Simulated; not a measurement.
# Si: symmetry broken, then relaxed, part 2 of 2

This session takes Si and sets out to break the symmetry and see whether a relaxation comes back and disturb the structure and relax it again.

DFT LDA, scalar-relativistic, plane waves, PAW.

## (7) The disturbed cell, one point

The input, input.yaml:

```yaml
crystal:
  lattice:
    - [3.7705758513, -0.0006585471, 0.0138629612]
    - [-1.8858582443, 3.3187313051, -0.0211124193]
    - [0.0229317171, -0.0270866263, 6.3601194128]
  atoms:
    - { symbol: Si, position: [0.3095134989, 0.6491846864, 0.0666497963] }
    - { symbol: Si, position: [0.6664547603, 0.3316671905, 0.5652639733] }
    - { symbol: Si, position: [0.3533409634, 0.6810852258, 0.4323975181] }
    - { symbol: Si, position: [0.6706907773, 0.3380628972, 0.9356887124] }
basis:
  ecutwfc: 420
kpoints:
  mp_grid: { grid: [12, 12, 6] }
hamiltonian:
  xc: lda
scf:
  occupations: { method: gaussian, width: 0.03 }
output:
  forces: true
  stress: true
  eigenvalues: true
```

Command:

```console
dft run input.yaml --threads 2 --pin off --max-ram 5120MiB --backend cpu --events-out ev --progress --plain --runs-dir out
```

Output (excerpt; [...] marks lines left out):

```text
Warning: RAYON_NUM_THREADS=2 ignored (pool sized by the plan → 2); use --threads N
[...]
Pseudopotentials: kind: paw
Pseudopotential: Si, paw, valence charge 4, recommended cutoff 420 eV (normal), Si.paw
Functional definition: SPW92
[...]
Crystal: 4 atoms, lattice volume = 79.577 Å³
Basis set: ecut = 420 eV, 1563 PW (Γ)
Bands: 12, of which v1, the nominal top of the filled ones, is band 8 counted from 1 (7 counted from 0)
Symmetry: 1 space group operations
[...]
  atom   3  Si    -0.49095023    -0.62828520     0.49673567
  atom   4  Si    -0.86734379    -1.01565376     0.08246281
[...]
--- Stress (GPa, compression-positive) ---
        1.032907       0.462976       1.222017
        0.462976      -2.247995       2.208506
        1.222016       2.208505      -1.208149
  P = ⅓ Tr σ = -0.8077 GPa (-8.077 kbar)
--- Band table (eV; the first three rows and the last of 436) ---
  k-point 0: bands = ["-5.9104", "-3.6108", "-1.0552", "4.8801", "4.9340", "5.7428", "6.5652", "6.5776", "7.4821", "8.2295", "8.4019", "8.5812"]
[...]
```

Wall time 19 s (2 threads of Arm Neoverse V2, shared host); peak memory 0.72 GiB.

## (8) Relaxation of the disturbed structure

Changes to input.yaml since step 7:

```diff
@@ -22 +22,6 @@
   eigenvalues: true
+relax:
+  adjacent_minimum: "off"
+  f_tol: 0.01
+  max_steps: 80
+  cell: { stress_tol: 0.1 }
```

Command:

```console
dft run input.yaml --threads 2 --pin off --max-ram 5120MiB --backend cpu --events-out ev --progress --plain --runs-dir out
```

Output:

```text
Warning: RAYON_NUM_THREADS=2 ignored (pool sized by the plan → 2); use --threads N
[... 6 set-up lines as earlier in the session ...]
Crystal: 4 atoms, lattice volume = 79.577 Å³
Basis set: ecut = 420 eV, 1563 PW (Γ)
Bands: 12, of which v1, the nominal top of the filled ones, is band 8 counted from 1 (7 counted from 0)
[... 2 set-up lines as earlier in the session ...]
k-points: 436 of 864 (time reversal used)
[... 7 set-up lines as earlier in the session ...]
SCF iter   1: F=—  HF=-2434.432351 eV  |F-HF|=—  |Δ(HF+E_count)|=         —  Δρ=3.95e-3  dr2=7.74e-3  ethr=1.77e-3  ⟨swp⟩=6.4  Hψ=39145  notcnv=0
preconditioner: auto → none  [insulator: Δε(μ)=0.123 eV  Ē_g=7.814 eV  σ=0.030 eV  W_gap=1.00  n_scr=10 (ndim 8)  ℏωp=16.7 eV  f_vac=0.000  D(μ)=0.00/eV (n_scr^D=0)  ε∞_Penn≈5.5]
SCF iter   2: F=—  HF=-2434.431185 eV  |F-HF|=—  |Δ(HF+E_count)|=   1.17e-3  Δρ=1.82e-3  dr2=1.50e-3  ethr=4.84e-5  ⟨swp⟩=2.2  Hψ=11602  notcnv=0
SCF iter   3: F=—  HF=-2434.431033 eV  |F-HF|=—  |Δ(HF+E_count)|=   1.53e-4  Δρ=3.00e-4  dr2=3.45e-4  ethr=9.34e-6  ⟨swp⟩=2.6  Hψ=7946  notcnv=0
SCF iter   4: F=—  HF=-2434.430971 eV  |F-HF|=—  |Δ(HF+E_count)|=   6.19e-5  Δρ=1.41e-4  dr2=6.56e-5  ethr=2.16e-6  ⟨swp⟩=2.0  Hψ=7265  notcnv=0
SCF iter   5: F=—  HF=-2434.430959 eV  |F-HF|=—  |Δ(HF+E_count)|=   1.20e-5  Δρ=3.81e-5  dr2=3.61e-6  ethr=4.10e-7  ⟨swp⟩=2.4  Hψ=7101  notcnv=0
SCF iter   6: F=-2434.430958 eV  HF=-2434.430958 eV  |F-HF|=3.35e-8  |Δ(HF+E_count)|=   6.81e-7  Δρ=1.02e-5  dr2=9.31e-8  ethr=6.25e-10  ⟨swp⟩=4.5  Hψ=26627  notcnv=0
SCF 1 converged in 6 iterations: F = -2434.430958 eV  dr2 = 9.31e-8
relax step   1: F+E_penalty+E_count = -2434.43095790 eV  Δ(F+E_penalty+E_count) = +0.000e0 eV  max|allowed force component| = 1.050e0 eV/Å  Δτ_max = 0.0000 Å  P = -0.808 GPa  Ω = 79.577 Å³  (6 SCF iters, dr2 threshold 1.00e-7 eV, accepted)
Crystal: 4 atoms, lattice volume = 78.757 Å³
Basis set: ecut = 420 eV, 1533 PW (Γ)
[... 2 set-up lines as earlier in the session ...]
iter 1 solved again at ethr=6.43e-5 eV; its pass at ethr=3.10e-3 eV (dr2=1.03e-2 eV) is discarded
SCF iter   1: F=—  HF=-2434.545804 eV  |F-HF|=—  |Δ(HF+E_count)|=         —  Δρ=3.79e-3  dr2=1.06e-2  ethr=6.43e-5  ⟨swp⟩=1.5  Hψ=45379  notcnv=0
preconditioner: auto → none  [insulator: Δε(μ)=0.196 eV  Ē_g=7.873 eV  σ=0.030 eV  W_gap=1.00  n_scr=10 (ndim 8)  ℏωp=16.7 eV  f_vac=0.000  D(μ)=0.00/eV (n_scr^D=0)  ε∞_Penn≈5.5]
SCF iter   2: F=—  HF=-2434.543110 eV  |F-HF|=—  |Δ(HF+E_count)|=   2.69e-3  Δρ=1.61e-3  dr2=1.92e-3  ethr=6.43e-5  ⟨swp⟩=2.8  Hψ=9593  notcnv=0
SCF iter   3: F=—  HF=-2434.543308 eV  |F-HF|=—  |Δ(HF+E_count)|=   1.98e-4  Δρ=8.34e-4  dr2=2.42e-3  ethr=1.20e-5  ⟨swp⟩=2.1  Hψ=8131  notcnv=0
SCF iter   4: F=—  HF=-2434.542777 eV  |F-HF|=—  |Δ(HF+E_count)|=   5.31e-4  Δρ=2.37e-4  dr2=3.54e-5  ethr=1.20e-5  ⟨swp⟩=2.0  Hψ=7530  notcnv=0
SCF iter   5: F=—  HF=-2434.542774 eV  |F-HF|=—  |Δ(HF+E_count)|=   2.77e-6  Δρ=2.83e-5  dr2=5.10e-7  ethr=2.21e-7  ⟨swp⟩=2.4  Hψ=8330  notcnv=0
SCF iter   6: F=-2434.542774 eV  HF=-2434.542774 eV  |F-HF|=7.56e-8  |Δ(HF+E_count)|=   3.15e-8  Δρ=8.25e-6  dr2=1.03e-7  ethr=2.50e-9  ⟨swp⟩=6.4  Hψ=28378  notcnv=0
SCF 2 converged in 6 iterations: F = -2434.542774 eV  dr2 = 1.03e-7
relax step   2: F+E_penalty+E_count = -2434.54277398 eV  Δ(F+E_penalty+E_count) = -1.118e-1 eV  max|allowed force component| = 3.160e-1 eV/Å  Δτ_max = 0.0574 Å  P = +0.020 GPa  Ω = 78.757 Å³  energy of the carried Pulay correction = +2.288e-4 eV  (6 SCF iters, dr2 threshold 4.00e-7 eV, accepted)
Crystal: 4 atoms, lattice volume = 78.706 Å³
Basis set: ecut = 420 eV, 1521 PW (Γ)
iter 1 solved again at ethr=9.65e-6 eV; its pass at ethr=3.10e-3 eV (dr2=1.54e-3 eV) is discarded
SCF iter   1: F=—  HF=-2434.554521 eV  |F-HF|=—  |Δ(HF+E_count)|=         —  Δρ=1.63e-3  dr2=2.10e-3  ethr=9.65e-6  ⟨swp⟩=2.5  Hψ=43223  notcnv=0
eigensolver tolerance schedule calibrated: the retry pair's looser diagonalisation under-reported the residual by θ = 0.27 (0.11/decade); ethr = c·dr2/N_el runs at the constant in force after the calibration composes with the one it found (an armed cap, an earlier calibration), c = 8.9e-2
preconditioner: auto → none  [insulator: Δε(μ)=0.261 eV  Ē_g=7.872 eV  σ=0.030 eV  W_gap=1.00  n_scr=10 (ndim 8)  ℏωp=16.7 eV  f_vac=0.000  D(μ)=0.00/eV (n_scr^D=0)  ε∞_Penn≈5.5]
SCF iter   2: F=—  HF=-2434.553851 eV  |F-HF|=—  |Δ(HF+E_count)|=   6.70e-4  Δρ=6.34e-4  dr2=2.27e-4  ethr=9.65e-6  ⟨swp⟩=2.4  Hψ=8322  notcnv=0
SCF iter   3: F=—  HF=-2434.553832 eV  |F-HF|=—  |Δ(HF+E_count)|=   1.86e-5  Δρ=2.00e-4  dr2=1.06e-4  ethr=1.27e-6  ⟨swp⟩=2.1  Hψ=7553  notcnv=0
SCF iter   4: F=—  HF=-2434.553813 eV  |F-HF|=—  |Δ(HF+E_count)|=   1.95e-5  Δρ=9.78e-5  dr2=1.31e-5  ethr=5.93e-7  ⟨swp⟩=2.0  Hψ=7267  notcnv=0
SCF iter   5: F=—  HF=-2434.553810 eV  |F-HF|=—  |Δ(HF+E_count)|=   2.03e-6  Δρ=2.52e-5  dr2=7.09e-7  ethr=7.33e-8  ⟨swp⟩=2.4  Hψ=7358  notcnv=0
SCF iter   6: F=-2434.553810 eV  HF=-2434.553810 eV  |F-HF|=1.51e-9  |Δ(HF+E_count)|=   1.02e-7  Δρ=6.12e-6  dr2=2.01e-8  ethr=2.24e-9  ⟨swp⟩=5.3  Hψ=25264  notcnv=0
SCF 3 converged in 6 iterations: F = -2434.553810 eV  dr2 = 2.01e-8
relax step   3: F+E_penalty+E_count = -2434.55381038 eV  Δ(F+E_penalty+E_count) = -1.104e-2 eV  max|allowed force component| = 2.251e-2 eV/Å  Δτ_max = 0.0226 Å  P = +0.036 GPa  Ω = 78.706 Å³  energy of the carried Pulay correction = +2.431e-4 eV  (6 SCF iters, dr2 threshold 4.00e-7 eV, accepted)
Crystal: 4 atoms, lattice volume = 78.725 Å³
iter 1 solved again at ethr=2.14e-6 eV; its pass at ethr=3.10e-3 eV (dr2=3.42e-4 eV) is discarded
SCF iter   1: F=—  HF=-2434.554193 eV  |F-HF|=—  |Δ(HF+E_count)|=         —  Δρ=8.84e-4  dr2=3.84e-4  ethr=2.14e-6  ⟨swp⟩=2.6  Hψ=41912  notcnv=0
preconditioner: auto → none  [insulator: Δε(μ)=0.271 eV  Ē_g=7.870 eV  σ=0.030 eV  W_gap=1.00  n_scr=10 (ndim 8)  ℏωp=16.7 eV  f_vac=0.000  D(μ)=0.00/eV (n_scr^D=0)  ε∞_Penn≈5.5]
SCF iter   2: F=—  HF=-2434.554126 eV  |F-HF|=—  |Δ(HF+E_count)|=   6.77e-5  Δρ=3.98e-4  dr2=7.24e-5  ethr=2.14e-6  ⟨swp⟩=1.0  Hψ=5232  notcnv=0
SCF iter   3: F=—  HF=-2434.554113 eV  |F-HF|=—  |Δ(HF+E_count)|=   1.30e-5  Δρ=3.98e-5  dr2=4.35e-6  ethr=4.53e-7  ⟨swp⟩=1.0  Hψ=5315  notcnv=0
SCF iter   4: F=—  HF=-2434.554113 eV  |F-HF|=—  |Δ(HF+E_count)|=   7.87e-7  Δρ=2.31e-5  dr2=2.19e-6  ethr=2.72e-8  ⟨swp⟩=2.1  Hψ=7799  notcnv=0
SCF iter   5: F=—  HF=-2434.554113 eV  |F-HF|=—  |Δ(HF+E_count)|=   4.43e-7  Δρ=8.02e-6  dr2=2.06e-7  ethr=1.37e-8  ⟨swp⟩=2.3  Hψ=6915  notcnv=0
SCF iter   6: F=-2434.554113 eV  HF=-2434.554113 eV  |F-HF|=6.22e-9  |Δ(HF+E_count)|=   4.40e-8  Δρ=2.51e-6  dr2=8.91e-9  ethr=3.98e-10  ⟨swp⟩=5.1  Hψ=20864  notcnv=0
SCF 4 converged in 6 iterations: F = -2434.554113 eV  dr2 = 8.91e-9
relax step   4: F+E_penalty+E_count = -2434.55411291 eV  Δ(F+E_penalty+E_count) = -3.025e-4 eV  max|allowed force component| = 2.248e-3 eV/Å  Δτ_max = 0.0101 Å  P = +0.018 GPa  Ω = 78.725 Å³  energy of the carried Pulay correction = +2.378e-4 eV  (6 SCF iters, dr2 threshold 6.37e-8 eV, accepted)
[... 1 set-up line as earlier in the session ...]
iter 1 solved again at ethr=5.82e-8 eV; its pass at ethr=3.10e-3 eV (dr2=9.32e-6 eV) is discarded
SCF iter   1: F=—  HF=-2434.553927 eV  |F-HF|=—  |Δ(HF+E_count)|=         —  Δρ=1.76e-5  dr2=2.74e-8  ethr=5.82e-8  ⟨swp⟩=3.0  Hψ=54467  notcnv=0
preconditioner: auto → none  [insulator: Δε(μ)=0.271 eV  Ē_g=7.871 eV  σ=0.030 eV  W_gap=1.00  n_scr=10 (ndim 8)  ℏωp=16.7 eV  f_vac=0.000  D(μ)=0.00/eV (n_scr^D=0)  ε∞_Penn≈5.5]
SCF iter   2: F=—  HF=-2434.553928 eV  |F-HF|=—  |Δ(HF+E_count)|=   7.85e-7  Δρ=8.92e-6  dr2=1.23e-8  ethr=1.71e-10  ⟨swp⟩=2.0  Hψ=8173  notcnv=0
SCF iter   3: F=—  HF=-2434.553928 eV  |F-HF|=—  |Δ(HF+E_count)|=   1.81e-8  Δρ=4.66e-6  dr2=7.74e-9  ethr=7.68e-11  ⟨swp⟩=2.0  Hψ=7294  notcnv=0
SCF iter   4: F=-2434.553928 eV  HF=-2434.553928 eV  |F-HF|=5.00e-12  |Δ(HF+E_count)|=   5.01e-9  Δρ=1.48e-7  dr2=1.26e-11  ethr=1.00e-12  ⟨swp⟩=3.9  Hψ=22286  notcnv=0
SCF 5 converged in 4 iterations: F = -2434.553928 eV  dr2 = 1.26e-11
relax step   5: F+E_penalty+E_count = -2434.55392798 eV  Δ(F+E_penalty+E_count) = +1.849e-4 eV  max|allowed force component| = 2.106e-3 eV/Å  Δτ_max = 0.0000 Å  P = +0.015 GPa  Ω = 78.725 Å³  stress off target by 2.00e-2 GPa  SCF on the basis re-selected at this cell (its energy is not comparable with the rows above)  (4 SCF iters)
basis re-selected at this cell: Δ(F+E_penalty+E_count) = +1.849e-4 eV, ΔP = -0.003 GPa vs the last step (what re-selecting the basis moved, of the pressure what is left beyond the Pulay correction that the steps carried, after the strain that the cell walked since its last selection, with what the two solves' SCF thresholds leave and, on support functions, any second-order correction that the steps lacked; it is no measure of the basis error at this ecutwfc). This SCF's stress stands 2.00e-2 GPa from its target on what of the cell is left free (relax.cell.stress_tol is 1.00e-1 GPa) and its largest allowed force component is 2.11e-3 eV/Å (relax.f_tol is 1.00e-2 eV/Å): within both
SCF converged after 4 iterations
Free energy (F): -2434.553928 eV
Harris-Foulkes:  -2434.553928 eV  (|F-HF|=5.00e-12)
Internal energy: -2434.553928 eV  (E = F + TS)
E sigma→0 (E₀):  -2434.553928 eV
Fermi energy:    6.629930 eV
--- Per-component energies (eV) ---
  E_band       = 17.718488
  E_kinetic    = 163.015942
  E_local      = -112.766839  (includes V_loc(G=0)·N_el)
  E_nonlocal   = 108.500105
  E_hartree    = 29.908431
  E_xc         = -219.747460
  E_vxc        = -189.187865  (∫ρ·V_xc dr)
  E_paw        = -1944.736951  (= ΣΔE_a)
  E_vpaw       = -11.659733  (= ΣTr[D̂ρ^β])
  E_aug_tail   = 0.000022  (compensation charges beyond the density's cutoff)
  E_ewald      = -459.064500
  E_core_change = 0.337323  (= ΣΔE_core)
  E_smearing   = -0.000000  (= −TS)
  E_closure    = -0.000000  (closes the sum)
  Σ components = -2434.553928   (vs F -2434.553928, Δ=0.00e0)
--- Forces (eV/Å), atoms counted from 1 ---
  atom   1  Si     0.00076627     0.00210631     0.00100786
  atom   2  Si    -0.00026927    -0.00167492    -0.00019389
  atom   3  Si    -0.00181601    -0.00002624     0.00065004
  atom   4  Si     0.00131901    -0.00040515    -0.00146402
  max |Σ_I F_I| component: 6.45e-9 eV/Å
--- Stress (GPa, compression-positive) ---
        0.014920       0.002906      -0.003220
        0.002906       0.012559       0.000972
       -0.003220       0.000972       0.017799
  P = ⅓ Tr σ = 0.0151 GPa (0.151 kbar)
--- Band table (eV; the first three rows and the last of 436) ---
  k-point 0: bands = ["-5.8661", "-3.5281", "-0.8607", "4.9510", "4.9521", "6.1271", "6.4942", "6.4954", "7.4825", "8.4497", "8.4501", "8.7929"]
  k-point 1: bands = ["-5.7747", "-3.8629", "-0.3547", "5.0215", "5.0226", "5.2560", "6.3232", "6.3244", "7.5741", "8.6013", "8.6017", "9.1030"]
  k-point 2: bands = ["-5.5036", "-4.4850", "0.7759", "3.7297", "5.2278", "5.2289", "5.9478", "5.9489", "7.8432", "8.7799", "8.9631", "8.9635"]
  k-point 435: bands = ["-2.9181", "-2.9178", "-0.8767", "-0.8763", "3.9871", "3.9877", "4.0247", "4.0255", "7.2970", "7.2974", "8.0472", "8.0484"]
--- Relaxed structure (4 steps of the walk, 4 accepted, 1 SCFs on fresh bases) ---
  F+E_penalty+E_count = -2434.55392798 eV   max|allowed force component| = 2.106e-3 eV/Å   (the final SCF, on the basis selected at the relaxed cell)
  cell:  # Å, volume = 78.7251 Å³
    - [3.801831628582558, -0.00012076679316479674, 0.00014568070490629005]
    - [-1.9010225937558096, 3.2924646037067222, -9.093325325363472e-5]
    - [0.00024478684232330516, -3.263295290864901e-5, 6.289373179960392]
  atoms:
    - { symbol: Si, position: [0.332899176424198, 0.6663751017413148, 0.06303394098285468] }
    - { symbol: Si, position: [0.6670838674454908, 0.3336216320964996, 0.5630484832867138] }
    - { symbol: Si, position: [0.33377466998503574, 0.666928221262484, 0.4369474058129415] }
    - { symbol: Si, position: [0.6662422860452759, 0.3330750447997019, 0.936970170017491] }
```

It took 2 min on 2 threads of Arm Neoverse V2, shared host; peak memory 0.79 GiB.

Relaxation path:

```csv
step,energy from step 1 (eV/cell),largest force component (eV/Å),pressure (GPa),volume (Å³)
1,0.0000,1.0503,-0.81,79.58
2,-0.1118,0.3160,0.02,78.76
3,-0.1229,0.0225,0.04,78.71
4,-0.1232,0.0022,0.02,78.73
5,-0.1230,0.0021,0.02,78.73
```

Step 1 is the start. Step 5 repeats the geometry before it on a plane-wave basis chosen anew for that cell, so its energy need not be comparable with the rows above.

|  | before | after | change |
| --- | --- | --- | --- |
| a (Å) | 3.771 | 3.802 | +0.8 % |
| b (Å) | 3.817 | 3.802 | -0.4 % |
| c (Å) | 6.360 | 6.289 | -1.1 % |
| α (°) | 90.63 | 90.00 | -0.7 % |
| β (°) | 89.58 | 90.00 | +0.5 % |
| γ (°) | 119.62 | 120.00 | +0.3 % |
| volume (Å³/atom) | 19.89 | 19.68 | -1.1 % |
| shortest distance (Å) | 2.255 | 2.334 | +3.5 % |
| space group (0.01 Å) | P1 | P6_3/mmc | changed |

## (9) Summary of results

This closing draws on all 2 parts. Changes of volume or cell count from the first structure of part 1.

| quantity | value |
| --- | --- |
| cost of the disturbance (symmetry broken, then relaxed, step 3) | 38.4 meV/atom |
| end of the relaxation, from the reference (symmetry broken, then relaxed, step 3) | +0.0 meV/atom |
| final space group (symmetry broken, then relaxed, step 3) | P6_3/mmc (tolerance 0.05 Å; reference P6_3/mmc) |
| volume change (symmetry broken, then relaxed, step 3) | +0.00 % |
| cost of the disturbance (symmetry broken, then relaxed, step 6) | 30.7 meV/atom |
| end of the relaxation, from the reference (symmetry broken, then relaxed, step 6) | +0.0 meV/atom |
| final space group (symmetry broken, then relaxed, step 6) | P6_3/mmc (tolerance 0.05 Å; reference P6_3/mmc) |
| volume change (symmetry broken, then relaxed, step 6) | -0.01 % |

Symmetry broken, then relaxed, step 3: it comes back to the reference (within 1.5 meV/atom), so the structure resists this disturbance. Symmetry broken, then relaxed, step 6: it comes back to the reference (within 1.5 meV/atom), so the structure resists this disturbance.
